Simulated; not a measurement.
# AlGaAs2: the cost of one run

Computed with an electronic-structure code (DFT r2SCAN, scalar-relativistic, plane waves, PAW, unless a step's input says otherwise).

1 further run of the same task is left out (set aside as unsound or not needed).

### Step 1. The system as given

The structure is trigonal, space group R3m (No. 160). Conventional cell: a = 4.012 Å, b = 4.012 Å, c = 19.651 Å, α = 90.00°, β = 90.00°, γ = 120.00°. Al (site symmetry 3m) is surrounded by 4 As at 2.45 to 2.46 Å. Ga (site symmetry 3m) has 4 As at 2.46 Å as nearest neighbours. Around As (site symmetry 3m) lie 3 Ga at 2.46 Å and 1 Al at 2.46 Å. Around As (site symmetry 3m) lie 3 Al at 2.45 Å and 1 Ga at 2.46 Å.

Coordinates:

```xyz
4
Lattice="2.0059 1.1581 6.5503 -2.0059 1.1581 6.5503 0.0000 -2.3162 6.5503" Properties=species:S:1:pos:R:3 pbc="T T T"
Al    0.0000    0.0000   19.6449
Ga    0.0000    0.0000    9.8295
As    0.0000    0.0000    2.4536
As    0.0000    0.0000   12.2862
```

It goes back to an entry of the Materials Project, which need not be the stable form.

This cell was relaxed beforehand with the same method: volume 22.82 Å³/atom, gap on the mesh 1.34 eV.

### Step 2. The reference: the undisturbed cell on the scan's mesh

Contents of input.yaml:

```yaml
crystal:
  lattice:
    - [2.0059055871, 1.1581101306, 6.5502503557]
    - [-2.0059055871, 1.1581101306, 6.5502503557]
    - [0.0, -2.3162202613, 6.5502503557]
  atoms:
    - { symbol: Al, position: [0.9997014525, 0.9997014525, 0.9997014525] }
    - { symbol: Ga, position: [0.5002093936, 0.5002093936, 0.5002093936] }
    - { symbol: As, position: [0.1248616694, 0.1248616694, 0.1248616694] }
    - { symbol: As, position: [0.6252284846, 0.6252284846, 0.6252284846] }
basis:
  ecutwfc: 500
kpoints:
  mp_grid: { grid: [6, 6, 6] }
hamiltonian:
  xc: r2scan
scf:
  occupations: { method: gaussian, width: 0.05 }
output:
  forces: true
  stress: true
  eigenvalues: true
```

The run is started by

```sh
> dft run input.yaml --threads 1 --pin off --max-ram 2560MiB --backend cpu --events-out ev --progress --plain --runs-dir out
```

**Question.** How long does this run take on 1 thread of Intel Xeon at 2.50GHz (Skylake/Cascade Lake), shared host, and how much memory does it need?

About 34 s, with a peak of 0.58 GiB.
